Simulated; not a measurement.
# Ga: a line through an energy map, part 2 of 2

Aim: follow the energy of Ga (Cmce, No. 64; 4 atoms in the cell) along one coordinate, normal strain along z, with the other held at engineering shear strain xz = −15.0 %.

DFT LDA, scalar-relativistic, plane waves, PAW. The steps go on from the part before.

### 10 The run at (−15.0 %, 3.75 %)

The input, input.yaml:

```yaml
crystal:
  lattice:
    - [2.2085777266, -3.7454996903, -0.1656433295]
    - [2.2085777266, 3.7454996903, -0.1656433295]
    - [-0.3329304646, 0.0, 4.6055380942]
  atoms:
    - { symbol: Ga, position: [0.1560190462, 0.8439809538, 0.0845038705] }
    - { symbol: Ga, position: [0.6560190462, 0.3439809538, 0.4154961295] }
    - { symbol: Ga, position: [0.8439809538, 0.1560190462, 0.9154961295] }
    - { symbol: Ga, position: [0.3439809538, 0.6560190462, 0.5845038705] }
basis:
  ecutwfc: 420
kpoints:
  mp_grid: { grid: [10, 10, 10] }
hamiltonian:
  xc: lda
  pseudopotentials: { kind: paw }
scf:
  occupations: { method: gaussian, width: 0.15 }
output:
  forces: true
  stress: true
  eigenvalues: true
  write_density: true
  write_potential: true
  elf: true
  volumetric_format: npy
```

Run with:

```
dft run input.yaml --threads 4 --pin off --max-ram 8192MiB --backend cpu --events-out ev --progress --plain --runs-dir out
```

The program printed:

```text
Warning: RAYON_NUM_THREADS=4 ignored (pool sized by the plan → 4); use --threads N
Engine: dft, aarch64-unknown-linux-gnu
Pseudopotentials: kind: paw
Pseudopotential: Ga, paw, valence charge 13, recommended cutoff 420 eV (normal), Ga.paw
Functional definition: SPW92
  exchange = slater_x
  correlation = pw_c
Crystal: 4 atoms, lattice volume = 75.783 Å³
Basis set: ecut = 420 eV, 1485 PW (Γ)
Bands: 32, of which v1, the nominal top of the filled ones, is band 26 counted from 1 (25 counted from 0)
Symmetry: 4 space group operations
Space group: C2/c (ITA 15), of the structure as read, at distance tolerance 4.2e-5 Å
k-points: 282 of 1000
Non-local potential: Ga, projectors of the file, l = 0: 2, l = 1: 2, l = 2: 3, l = 3: 1
PAW form: soft (Blöchl's): semilocal exchange-correlation on the pseudo side does not see the compensation charge
PAW frozen core: Ga, regenerated for the run's functional, and the local potential with it (the file was generated under x = pbe(κ = 0.804, μ = 0.2195149727645171), c = pbe(β = 0.06672455060314922))
PAW one-centre angular grid: Ga, 590 points (default); XC on 64 Gauss nodes
Initial density: superposition of atomic densities (neutral atoms: chi_scale 0, normalization atom), corrected by the library's trained network
Initial wavefunctions: pseudopotential atomic-orbital guess
Functional: x = slater, c = lda
SCF iter   1: F=—  HF=-14827.715780 eV  |F-HF|=—  |Δ(HF+E_count)|=         —  Δρ=6.11e-3  dr2=1.04e-2  ethr=1.77e-3  ⟨swp⟩=5.4  Hψ=32323  notcnv=0
preconditioner: auto → Kerker (q_TF=auto, 2.562 Å⁻¹)  [metal: Δε(μ)=0.002 eV  Ē_g=16.298 eV  σ=0.150 eV  W_gap=0.01  n_scr=20 (ndim 8)  ℏωp=30.8 eV  f_vac=0.005  D(μ)=1.36/eV (n_scr^D=8)]
SCF iter   2: F=—  HF=-14827.713146 eV  |F-HF|=—  |Δ(HF+E_count)|=   2.63e-3  Δρ=2.85e-3  dr2=3.75e-3  ethr=2.00e-5  ⟨swp⟩=2.0  Hψ=18212  notcnv=0
SCF iter   3: F=—  HF=-14827.712315 eV  |F-HF|=—  |Δ(HF+E_count)|=   8.31e-4  Δρ=1.39e-3  dr2=8.36e-4  ethr=7.21e-6  ⟨swp⟩=2.2  Hψ=16075  notcnv=0
SCF iter   4: F=—  HF=-14827.711985 eV  |F-HF|=—  |Δ(HF+E_count)|=   3.30e-4  Δρ=2.95e-4  dr2=8.25e-5  ethr=1.61e-6  ⟨swp⟩=2.0  Hψ=15094  notcnv=0
SCF iter   5: F=—  HF=-14827.711954 eV  |F-HF|=—  |Δ(HF+E_count)|=   3.06e-5  Δρ=6.46e-5  dr2=4.97e-6  ethr=1.59e-7  ⟨swp⟩=2.5  Hψ=15773  notcnv=0
SCF iter   6: F=—  HF=-14827.711954 eV  |F-HF|=—  |Δ(HF+E_count)|=   3.15e-7  Δρ=2.25e-5  dr2=4.88e-7  ethr=9.55e-9  ⟨swp⟩=3.0  Hψ=16258  notcnv=0
SCF iter   7: F=-14827.711954 eV  HF=-14827.711954 eV  |F-HF|=4.39e-9  |Δ(HF+E_count)|=   1.13e-8  Δρ=4.32e-6  dr2=1.67e-8  ethr=1.92e-10  ⟨swp⟩=11.2  Hψ=67430  notcnv=0
SCF 1 converged in 7 iterations: F = -14827.711954 eV  dr2 = 1.67e-8
SCF converged after 7 iterations
Free energy (F): -14827.711954 eV
Harris-Foulkes:  -14827.711954 eV  (|F-HF|=4.39e-9)
Internal energy: -14827.696677 eV  (E = F + TS)
E sigma→0 (E₀):  -14827.704316 eV
Entropy (-TS):   -0.015277 eV (-3.819 meV/atom)
Fermi energy:    9.106340 eV
--- Per-component energies (eV) ---
  E_band       = -181.099444
  E_kinetic    = 465.205955
  E_local      = -7541.457907  (includes V_loc(G=0)·N_el)
  E_nonlocal   = 1697.365665
  E_hartree    = 3535.658113
  E_xc         = -278.123230
  E_vxc        = -237.593017  (∫ρ·V_xc dr)
  E_paw        = -7639.766678  (= ΣΔE_a)
  E_vpaw       = -1635.931652  (= ΣTr[D̂ρ^β])
  E_aug_tail   = -0.000513  (compensation charges beyond the density's cutoff)
  E_ewald      = -5073.492001
  E_core_change = 6.913920  (= ΣΔE_core)
  E_smearing   = -0.015277  (= −TS)
  E_closure    = -0.000000  (closes the sum)
  Σ components = -14827.711954   (vs F -14827.711954, Δ=0.00e0)
--- Forces (eV/Å), atoms counted from 1 ---
  atom   1  Ga    -0.24341058    -0.13324187    -0.14662629
  atom   2  Ga     0.24341058    -0.13324187     0.14662629
  atom   3  Ga     0.24341058     0.13324187     0.14662629
  atom   4  Ga    -0.24341058     0.13324187    -0.14662629
  max |Σ_I F_I| component: 2.78e-17 eV/Å
--- Stress (GPa, compression-positive) ---
        0.221174       0.000000       4.880520
        0.000000      -0.689842      -0.000000
        4.880520      -0.000000      -0.564565
  P = ⅓ Tr σ = -0.3444 GPa (-3.444 kbar)
--- Band table (eV; the first three rows and the last of 282) ---
  k-point 0: bands = ["-6.1700", "-6.1528", "-6.1061", "-6.0913", "-6.0339", "-6.0259", "-5.9775", "-5.9031", "-5.8845", "-5.8841", "-5.8545", "-5.8226", "-5.8058", "-5.7766", "-5.7624", "-5.7036", "-5.6562", "-5.6104", "-5.6096", "-5.5220", "-2.1755", "4.6127", "5.0375", "7.5356", "7.8890", "8.4947", "10.1644", "10.2437", "10.4798", "12.3702", "14.5303", "15.1807"]
  k-point 1: bands = ["-6.1653", "-6.1499", "-6.1158", "-6.0832", "-6.0471", "-6.0180", "-5.9742", "-5.9317", "-5.9080", "-5.8560", "-5.8418", "-5.8104", "-5.8073", "-5.7737", "-5.7685", "-5.6984", "-5.6562", "-5.6108", "-5.6092", "-5.5260", "-2.1030", "3.5589", "6.1320", "7.4948", "8.0605", "8.5494", "9.9294", "10.4616", "10.5224", "12.1995", "14.6434", "14.8952"]
  k-point 2: bands = ["-6.1529", "-6.1418", "-6.1228", "-6.0817", "-6.0636", "-6.0184", "-5.9666", "-5.9570", "-5.9440", "-5.8435", "-5.8274", "-5.7964", "-5.7795", "-5.7770", "-5.7726", "-5.6879", "-5.6573", "-5.6115", "-5.6081", "-5.5380", "-1.8854", "2.4047", "7.3663", "7.5019", "8.4246", "8.7238", "9.6297", "10.4912", "10.7141", "12.2211", "13.7662", "14.6197"]
  k-point 281: bands = ["-6.1655", "-6.1655", "-6.1082", "-6.1082", "-6.0563", "-6.0563", "-6.0065", "-6.0065", "-5.8637", "-5.8637", "-5.7996", "-5.7996", "-5.7655", "-5.7655", "-5.6913", "-5.6913", "-5.6204", "-5.6204", "-5.5894", "-5.5894", "1.3903", "1.3903", "3.5430", "3.5430", "7.3649", "7.3649", "9.1214", "9.1214", "15.5194", "15.5194", "16.9597", "16.9597"]
```

Run time: 25 s. Hardware: 4 threads of Arm Neoverse N1, shared host; peak memory 0.72 GiB.

The maps below are laid out on this run's own conventional cell (a, b, c = 4.430, 7.491, 4.618 Å).

Density in a lattice plane of the grid's cell (edges 7.49 and 4.62 Å, at 0.500 of the third edge), which holds Ga.

Ten even steps from ' ' (0.03 e/Å³) to '@' (41.49 e/Å³):
```
                              ##@@::            
                              ..::              
                                                
      ..::                                      
      ##@@::                                    
      ..::                              ::..    
                                      ::@@##    
                                        ::..    
                                                
                ::..                            
              ::@@##                            
                ::..          ..::              
```
Columns run along the first of these edges and rows up along the second, over one cell in 24 and 12 even steps from the bottom left corner. Atoms in the plane (fractional): Ga at (0.34, 0.08), Ga at (0.84, 0.42), Ga at (0.66, 0.92), Ga at (0.16, 0.58).

ELF in the same plane.

Values, 8 rows by 12 columns:
```
0.09 0.26 0.42 0.41 0.29 0.37 0.51 0.16 0.09 0.23 0.27 0.07
0.35 0.29 0.26 0.32 0.30 0.21 0.35 0.29 0.26 0.32 0.30 0.21
0.51 0.16 0.09 0.23 0.27 0.07 0.09 0.26 0.42 0.41 0.29 0.37
0.61 0.24 0.06 0.26 0.32 0.10 0.04 0.10 0.32 0.26 0.06 0.24
0.51 0.37 0.29 0.41 0.42 0.26 0.09 0.07 0.27 0.23 0.09 0.16
0.35 0.21 0.30 0.32 0.26 0.29 0.35 0.21 0.30 0.32 0.26 0.29
0.09 0.07 0.27 0.23 0.09 0.16 0.51 0.37 0.29 0.41 0.42 0.26
0.04 0.10 0.32 0.26 0.06 0.24 0.61 0.24 0.06 0.26 0.32 0.10
```
Columns run along the first of these edges and rows up along the second, over one cell in 12 and 8 even steps from the bottom left corner. Atoms in the plane (fractional): Ga at (0.34, 0.08), Ga at (0.84, 0.42), Ga at (0.66, 0.92), Ga at (0.16, 0.58).

Both are smooth fields of the valence electrons: close to the nuclei they are not physical.

Outside the cores ELF peaks at 0.61 on the Ga–Ga line, 1.2 Å from Ga; 0.51 between the atoms, 1.3 Å from Ga.

On the map this point reads 53 meV/atom.

### 11 Grid point (−15.0 %, 7.50 %)

Edit input.yaml of step 10 so:

```diff
@@ -4,3 +4,3 @@
     - [2.2085777266, 3.7454996903, -0.1656433295]
-    - [-0.3329304646, 0.0, 4.6055380942]
+    - [-0.3329304646, 0.0, 4.7720033265]
   atoms:
```

Run with:

```
dft run input.yaml --threads 4 --pin off --max-ram 8192MiB --backend cpu --events-out ev --progress --plain --runs-dir out
```

The program printed (excerpt; [...] marks lines left out):

```text
[...]
SCF converged after 7 iterations
Free energy (F): -14827.684612 eV
[...]
E sigma→0 (E₀):  -14827.676713 eV
Entropy (-TS):   -0.015798 eV (-3.949 meV/atom)
Fermi energy:    8.623537 eV
[...]
--- Forces (eV/Å), atoms counted from 1 ---
  atom   1  Ga    -0.19866109    -0.21952706    -0.11270312
  atom   2  Ga     0.19866109    -0.21952706     0.11270312
  atom   3  Ga     0.19866109     0.21952706     0.11270312
  atom   4  Ga    -0.19866109     0.21952706    -0.11270312
[...]
--- Stress (GPa, compression-positive) ---
       -2.362135       0.000000       3.651764
        0.000000      -1.379685      -0.000000
        3.651764      -0.000000      -3.127612
  P = ⅓ Tr σ = -2.2898 GPa (-22.898 kbar)
--- Band table (eV; the first three rows and the last of 282) ---
[...]
```

Wall time 25 s (4 threads of Arm Neoverse N1, shared host); peak memory 0.73 GiB.

Energy on the map's scale: 60 meV/atom.

### 12 Point (−15.0 %, 11.25 %)

Edit input.yaml of step 11 so:

```diff
@@ -4,3 +4,3 @@
     - [2.2085777266, 3.7454996903, -0.1656433295]
-    - [-0.3329304646, 0.0, 4.7720033265]
+    - [-0.3329304646, 0.0, 4.9384685589]
   atoms:
@@ -23,5 +23 @@
   eigenvalues: true
-  write_density: true
-  write_potential: true
-  elf: true
-  volumetric_format: npy
```

Run with:

```
dft run input.yaml --threads 4 --pin off --max-ram 8192MiB --backend cpu --events-out ev --progress --plain --runs-dir out
```

The program printed (excerpt; [...] marks lines left out):

```text
[...]
SCF converged after 7 iterations
Free energy (F): -14827.617487 eV
[...]
E sigma→0 (E₀):  -14827.609365 eV
Entropy (-TS):   -0.016244 eV (-4.061 meV/atom)
Fermi energy:    8.179299 eV
[...]
--- Forces (eV/Å), atoms counted from 1 ---
  atom   1  Ga    -0.16045935    -0.28014202    -0.08292225
  atom   2  Ga     0.16045935    -0.28014202     0.08292225
  atom   3  Ga     0.16045935     0.28014202     0.08292225
  atom   4  Ga    -0.16045935     0.28014202    -0.08292225
[...]
--- Stress (GPa, compression-positive) ---
       -4.373102       0.000000       2.560291
        0.000000      -1.880806       0.000000
        2.560291       0.000000      -5.077986
  P = ⅓ Tr σ = -3.7773 GPa (-37.773 kbar)
--- Band table (eV; the first three rows and the last of 282) ---
[...]
```

It took 20 s on 4 threads of Arm Neoverse N1, shared host; peak memory 0.74 GiB.

Energy on the map's scale: 77 meV/atom.

### 13 The run at (−15.0 %, 15.00 %)

Edit input.yaml of step 12 so:

```diff
@@ -4,3 +4,3 @@
     - [2.2085777266, 3.7454996903, -0.1656433295]
-    - [-0.3329304646, 0.0, 4.9384685589]
+    - [-0.3329304646, 0.0, 5.1049337912]
   atoms:
```

Run with:

```
dft run input.yaml --threads 4 --pin off --max-ram 8192MiB --backend cpu --events-out ev --progress --plain --runs-dir out
```

The program printed (excerpt; [...] marks lines left out):

```text
Warning: RAYON_NUM_THREADS=4 ignored (pool sized by the plan → 4); use --threads N
[...]
Pseudopotentials: kind: paw
Pseudopotential: Ga, paw, valence charge 13, recommended cutoff 420 eV (normal), Ga.paw
Functional definition: SPW92
[...]
Crystal: 4 atoms, lattice volume = 84.045 Å³
Basis set: ecut = 420 eV, 1651 PW (Γ)
Bands: 32, of which v1, the nominal top of the filled ones, is band 26 counted from 1 (25 counted from 0)
Symmetry: 4 space group operations
Space group: C2/c (ITA 15), of the structure as read, at distance tolerance 4.4e-5 Å
k-points: 282 of 1000
[...]
SCF iter   1: F=—  HF=-14827.523665 eV  |F-HF|=—  |Δ(HF+E_count)|=         —  Δρ=5.43e-3  dr2=9.35e-3  ethr=1.77e-3  ⟨swp⟩=5.4  Hψ=33947  notcnv=0
[...]
SCF iter   6: F=-14827.518900 eV  HF=-14827.518900 eV  |F-HF|=1.64e-8  |Δ(HF+E_count)|=   6.44e-7  Δρ=8.53e-6  dr2=9.46e-8  ethr=1.92e-10  ⟨swp⟩=6.2  Hψ=44814  notcnv=0
[...]
SCF converged after 6 iterations
Free energy (F): -14827.518900 eV
[...]
E sigma→0 (E₀):  -14827.510684 eV
Entropy (-TS):   -0.016433 eV (-4.108 meV/atom)
Fermi energy:    7.774587 eV
[...]
--- Forces (eV/Å), atoms counted from 1 ---
  atom   1  Ga    -0.12346446    -0.32918799    -0.05547976
  atom   2  Ga     0.12346446    -0.32918799     0.05547976
  atom   3  Ga     0.12346446     0.32918799     0.05547976
  atom   4  Ga    -0.12346446     0.32918799    -0.05547976
[...]
--- Stress (GPa, compression-positive) ---
       -5.731683       0.000000       1.654882
        0.000000      -2.361756      -0.000000
        1.654883      -0.000000      -6.645518
  P = ⅓ Tr σ = -4.9130 GPa (-49.130 kbar)
--- Band table (eV; the first three rows and the last of 282) ---
[...]
```

Wall time 19 s (4 threads of Arm Neoverse N1, shared host); peak memory 0.75 GiB.

On the map this point reads 102 meV/atom.

### 14 Results

What follows sums up all 2 parts.

| normal strain along z (%) | step | energy (meV/atom) | slope (meV/atom per %) | pressure (GPa) | largest force on an atom (eV/Å) |
| --- | --- | --- | --- | --- | --- |
| −15.00 | 3 | 299 | −33.4 | 21.2 | 1.56 |
| −11.25 | 4 | 194 | −22.9 | 14.5 | 1.06 |
| −7.50 | 5 | 124 | −14.9 | 9.2 | 0.69 |
| −3.75 | 6 | 81 | −8.2 | 5.2 | 0.45 |
| 0.00 | 9 | 59 | −3.5 | 2.1 | 0.34 |
| 3.75 | 10 | 53 | 0.2 | −0.3 | 0.31 |
| 7.50 | 11 | 60 | 3.3 | −2.3 | 0.32 |
| 11.25 | 12 | 77 | 5.6 | −3.8 | 0.33 |
| 15.00 | 13 | 102 | 7.5 | −4.9 | 0.36 |

Energies count from the relaxed crystal. Slopes come from the forces (and the stress, where the cell changes), not from differences of energies.

| run | outcome |
| --- | --- |
| step 7, run with dr2_threshold 0.0001, ecutwfc left out (against step 6) | converged, 6 SCF cycles |

What this shows: The lowest point of the line is at 3.75 %, 53 meV/atom from the zero. A fit to energies and slopes at the lowest point and its two neighbours puts the minimum at 3.506 %, with a curvature of about 0.91 meV/atom per %². Divided by the reference volume, that is a stiffness of about 80 GPa for this pattern of strain, with the ions clamped. The highest point computed, at −15.00 %, lies 245 meV/atom above the lowest. This is one cut through a surface in two coordinates; the map's lowest point lies off it. With the other coordinates free, the energies away from the reference would be the same or lower.
